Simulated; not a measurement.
# YN: response to strain

Aim: deform YN (equal xy, yz and zx engineering shear strains of +2 %) and compute stress, forces and field gradients with LAPW, PAW and all-electron datasets made for the crystal.

Computed with an electronic-structure code (DFT LDA, scalar-relativistic, unless a step's input says otherwise).

## 1. The structure to begin with

It takes space group Fm-3m (No. 225, cubic). The conventional cell has a = 4.877 Å, b = 4.877 Å, c = 4.877 Å, α = 90.00°, β = 90.00°, γ = 90.00°. Around Y (site symmetry m-3m) lie 6 N at 2.44 Å. N (site symmetry m-3m) is surrounded by 6 Y at 2.44 Å.

Structure file:

```cif
data_structure
_symmetry_space_group_name_H-M 'Fm-3m'
_symmetry_Int_Tables_number 225
_cell_length_a 4.8770
_cell_length_b 4.8770
_cell_length_c 4.8770
_cell_angle_alpha 90.000
_cell_angle_beta 90.000
_cell_angle_gamma 90.000
_cell_volume 116.00
loop_
_atom_site_label
_atom_site_type_symbol
_atom_site_symmetry_multiplicity
_atom_site_Wyckoff_symbol
_atom_site_fract_x
_atom_site_fract_y
_atom_site_fract_z
_atom_site_occupancy
Y1 Y 4 a 0.00000 0.00000 0.00000 1
N1 N 4 b 0.50000 0.00000 0.00000 1
```

The file gives the conventional cell by its symmetry; the runs use the cell typed in the input.

Atoms are numbered in the order of the input: Y1, N2.

## 2. The deformed structure

Space group Fm-3m before, R-3m after.

## 3. All-electron LAPW

The input, input.yaml:

```yaml
crystal:
  lattice:
    - [0.04877, 2.462885, 2.462885]
    - [2.462885, 0.04877, 2.462885]
    - [2.462885, 2.462885, 0.04877]
  atoms:
    - { symbol: "Y", position: [0.0, 0.0, 0.0] }
    - { symbol: "N", position: [0.5, 0.5, 0.5] }
kpoints:
  mp_grid: { grid: [11, 11, 11] }
  band_path:
    path:
      - [0.0, 0.0, 0.0]
      - [0.5, 0.5, 0.5]
      - [0.2451701269, 0.5, 0.7548298731]
      - [-0.2451701269, 0.2451701269, 0.5]
      - [0.0, 0.0, 0.5]
      - [0.0, 0.0, 0.0]
      - [-0.3725850634, 0.0, 0.3725850634]
      - [0.0, 0.3725850634, 0.6274149366]
      - [0.0, 0.5, 0.5]
    npoints: 5
scf:
  occupations: { method: fermi_dirac, width: 0.03 }
hamiltonian:
  xc: lda
  pseudopotentials: { kind: all_electron, lapw: { basis_error: 0.001 } }
output:
  forces: true
  stress: true
  eigenvalues: true
```

The run is started by

```console
$ dft run input.yaml --threads 1 --pin off --max-ram 3072MiB --backend cpu --events-out ev --progress --plain --runs-dir out
```

Standard output, shortened:

```text
LAPW: plane waves up to 8.012 Å⁻¹, error target 1.0e-3 eV per atom; small_component_spin mean_spin; N in spheres of 1.130 Å, 7 of its electrons in bands, Dirac shells []; Y in spheres of 1.308 Å, 29 of its electrons in bands, Dirac shells []
[...]
Pseudopotentials: kind: all_electron
Pseudopotential: Y, LAPW, valence charge 29, Koelling and Harmon's equation, gaussian nucleus
Pseudopotential: N, LAPW, valence charge 7, Koelling and Harmon's equation, gaussian nucleus
Functional definition: SPW92
[...]
Crystal: 2 atoms, lattice volume = 28.991 Å³
Basis set: ecut = 244.58517700227128 eV, 259 PW (Γ), exchange–correlation at level 2
Bands: 22, of which v1, the nominal top of the filled ones, is band 18 counted from 1 (17 counted from 0)
Symmetry: 12 space group operations
Space group: R-3m (ITA 166), of the structure as read, at distance tolerance 3.1e-5 Å
k-points: 146 of 1331
[...]
SCF iter   1: F=—  HF=-93502.557904 eV  |F-HF|=—  |Δ(HF+E_count)|=         —  Δρ=1.09e-1  dr2=5.10e0  ethr=1.42e-2  ⟨swp⟩=2.0  Hψ=21486  notcnv=0
[...]
the basis was enlarged: its passes take 128.0 KiB over the memory plan, 1 of 1 planned eigensolver slots
[...]
SCF iter   9: F=-93500.163930 eV  HF=-93500.163930 eV  |F-HF|=7.86e-10  |Δ(HF+E_count)|=   4.81e-8  Δρ=8.38e-7  dr2=2.74e-10  ethr=4.14e-10  ⟨swp⟩=2.3  Hψ=9824  notcnv=0
[...]
NSCF: frozen V_eff on 41 k-points
SCF converged after 9 iterations
Free energy (F): -93500.163930 eV
[...]
E sigma→0 (E₀):  -93500.163847 eV
Entropy (-TS):   -0.000167 eV (-0.084 meV/atom)
Fermi energy:    13.504136 eV
[...]
--- Forces (eV/Å), atoms counted from 1 ---
  atom   1  Y     -0.00000000    -0.00000000    -0.00000000
  atom   2  N      0.00000000     0.00000000    -0.00000000
[...]
--- Stress (GPa, compression-positive) ---
       -5.933585      -2.635273      -2.635273
       -2.635273      -5.933585      -2.635273
       -2.635273      -2.635273      -5.933585
  P = ⅓ Tr σ = -5.9336 GPa (-59.336 kbar)
--- Band table (eV; the first three rows and the last of 146) ---
  k-point 0: bands = ["-357.9489", "-346.4826", "-264.8819", "-264.8819", "-264.8782", "-130.1373", "-130.1373", "-130.1345", "-130.1268", "-130.1268", "-27.1606", "-6.8591", "-6.8365", "-6.8365", "0.7380", "13.3554", "13.4871", "13.4871", "16.2287", "16.6289", "16.6289", "17.6951"]
[...]
```

Run time: 28 s. Hardware: 1 thread of Arm Neoverse V1, shared host; peak memory 0.43 GiB.

In short: pressure -5.93 GPa; gap 0.03 eV, indirect from Γ to F.

## 4. PAW on the default files

The input, input.yaml:

```yaml
crystal:
  lattice:
    - [0.04877, 2.462885, 2.462885]
    - [2.462885, 0.04877, 2.462885]
    - [2.462885, 2.462885, 0.04877]
  atoms:
    - { symbol: "Y", position: [0.0, 0.0, 0.0] }
    - { symbol: "N", position: [0.5, 0.5, 0.5] }
kpoints:
  mp_grid: { grid: [11, 11, 11] }
scf:
  occupations: { method: fermi_dirac, width: 0.03 }
hamiltonian:
  xc: lda
  pseudopotentials: { kind: paw }
output:
  forces: true
  stress: true
  eigenvalues: true
  efg: { contact_densities: true }
```

The run is started by

```console
$ dft run input.yaml --threads 1 --pin off --max-ram 3072MiB --backend cpu --events-out ev --progress --plain --runs-dir out
```

Standard output, shortened:

```text
Y: output.efg is read without spin–orbit coupling, which moves field gradients at and beside such atoms by some per cent and up to a factor of two; PAW files take it under magnetization.noncollinear and magnetization.spin_orbit
[...]
Pseudopotentials: kind: paw
Pseudopotential: Y, paw, valence charge 11, recommended cutoff 420 eV (normal)
Pseudopotential: N, paw, valence charge 5, recommended cutoff 420 eV (normal)
Functional definition: SPW92
[...]
Crystal: 2 atoms, lattice volume = 28.991 Å³
Basis set: ecut = 420 eV, 549 PW (Γ)
Bands: 12, of which v1, the nominal top of the filled ones, is band 8 counted from 1 (7 counted from 0)
Symmetry: 12 space group operations
Space group: R-3m (ITA 166), of the structure as read, at distance tolerance 3.1e-5 Å
k-points: 146 of 1331
[...]
Fermi energy:    11.808372 eV
[...]
--- Forces (eV/Å), atoms counted from 1 ---
  atom   1  Y     -0.00000000     0.00000000    -0.00000000
  atom   2  N     -0.00000000     0.00000000     0.00000000
[...]
--- Stress (GPa, compression-positive) ---
       -5.976439      -2.637171      -2.637171
       -2.637171      -5.976439      -2.637171
       -2.637171      -2.637171      -5.976439
  P = ⅓ Tr σ = -5.9764 GPa (-59.764 kbar)
--- PAW observables at the nuclei: V_zz in 10²¹ V/m², potentials from the cell's mean, atoms counted from 1 ---
  atom   1  Y  V_zz =    -1.067044   η = 0.0000   by run symmetry: allowed
            electrostatic potential = -5719.934002 V   contact ρ = 441925.724488 e/Å³
  atom   2  N  V_zz =    +0.203158   η = 0.0000   by run symmetry: allowed
            electrostatic potential = -520.550604 V   contact ρ = 1391.958560 e/Å³
--- Band table (eV; the first three rows and the last of 146) ---
  k-point 0: bands = ["-28.8587", "-8.5591", "-8.5367", "-8.5367", "-0.9614", "11.6581", "11.7903", "11.7903", "14.5331", "14.9332", "14.9332", "15.9953"]
[...]
```

Wall time 3.6 s (1 thread of Arm Neoverse V1, shared host); peak memory 0.36 GiB.

In short: pressure -5.98 GPa; Vzz Y1 -1.07 (η = 0.00), N2 0.20 (η = 0.00) (10²¹ V/m²).

## 5. Datasets made for this crystal

input.yaml, as its differences from that of step 4:

```diff
@@ -14,3 +14,3 @@
   xc: lda
-  pseudopotentials: { kind: paw }
+  pseudopotentials: { kind: all_electron, datasets: crystal }
 output:
```

The run is started by

```console
$ dft run input.yaml --threads 1 --pin off --max-ram 3072MiB --backend cpu --events-out ev --progress --plain --runs-dir out
```

Standard output, shortened:

```text
[...]
Y: output.efg is read without spin–orbit coupling, which moves field gradients at and beside such atoms by some per cent and up to a factor of two; PAW files take it under magnetization.noncollinear and magnetization.spin_orbit
[...]
Pseudopotentials: kind: all_electron
Pseudopotential: Y, paw, valence charge 11, recommended cutoff 280 eV (normal), Koelling and Harmon's equation, gaussian nucleus
Pseudopotential: N, paw, valence charge 5, recommended cutoff 280 eV (normal), Koelling and Harmon's equation, gaussian nucleus
Functional definition: SPW92
[...]
Crystal: 2 atoms, lattice volume = 28.991 Å³
Basis set: ecut = 280 eV, 325 PW (Γ)
Bands: 12, of which v1, the nominal top of the filled ones, is band 8 counted from 1 (7 counted from 0)
Symmetry: 12 space group operations
Space group: R-3m (ITA 166), of the structure as read, at distance tolerance 3.1e-5 Å
k-points: 146 of 1331
[...]
--- Forces (eV/Å), atoms counted from 1 ---
  atom   1  Y      0.00000000     0.00000000    -0.00000000
  atom   2  N      0.00000000     0.00000000    -0.00000000
[...]
--- Stress (GPa, compression-positive) ---
       -5.933909      -2.635346      -2.635346
       -2.635346      -5.933909      -2.635346
       -2.635346      -2.635346      -5.933909
  P = ⅓ Tr σ = -5.9339 GPa (-59.339 kbar)
--- PAW observables at the nuclei: V_zz in 10²¹ V/m², potentials from the cell's mean, atoms counted from 1 ---
  atom   1  Y  V_zz =    -1.077296   η = 0.0000   by run symmetry: allowed
            electrostatic potential = -5715.732047 V   contact ρ = 441985.861724 e/Å³
  atom   2  N  V_zz =    +0.196569   η = 0.0000   by run symmetry: allowed
            electrostatic potential = -518.511971 V   contact ρ = 1392.214566 e/Å³
--- Band table (eV; the first three rows and the last of 146) ---
  k-point 0: bands = ["-27.1607", "-6.8591", "-6.8365", "-6.8365", "0.7381", "13.3553", "13.4871", "13.4871", "16.2286", "16.6289"]
[...]
```

Run time: 9.6 s. Hardware: 1 thread of Arm Neoverse V1, shared host; peak memory 0.45 GiB.

Read from it: pressure -5.93 GPa; Vzz Y1 -1.08 (η = 0.00), N2 0.20 (η = 0.00) (10²¹ V/m²).

## 6. Stress and forces compared

Stress (GPa, compression positive):

| method | xx | yy | zz | yz | xz | xy |
| --- | --- | --- | --- | --- | --- | --- |
| LAPW | -5.93 | -5.93 | -5.93 | -2.64 | -2.64 | -2.64 |
| PAW | -5.98 | -5.98 | -5.98 | -2.64 | -2.64 | -2.64 |
| crystal datasets | -5.93 | -5.93 | -5.93 | -2.64 | -2.64 | -2.64 |

| method | pressure (GPa) | gap on the k mesh (eV) | Vzz Y1 (10²¹ V/m²) | Vzz N2 (10²¹ V/m²) | SCF cycles, all passes |
| --- | --- | --- | --- | --- | --- |
| LAPW | -5.93 | 0.08 | – | – | 9 |
| PAW | -5.98 | – | -1.07 | 0.20 | 6 |
| crystal datasets | -5.93 | – | -1.08 | 0.20 | 9 |

## 7. What came out

```
                                 quantity                                              value
                                 pressure  LAPW -5.93, PAW -5.98, crystal datasets -5.93 GPa
largest shear or deviatoric stress (LAPW)                                           2.64 GPa
```

What this shows: The largest part of the stress beyond the pressure is 2.64 GPa in size; the atoms are carried along and not relaxed. No run of the undeformed cell stands beside it, so the pressure holds what the given cell had before the change. PAW: stress within 0.04 GPa of LAPW. Crystal datasets: stress within 0.01 GPa of LAPW.
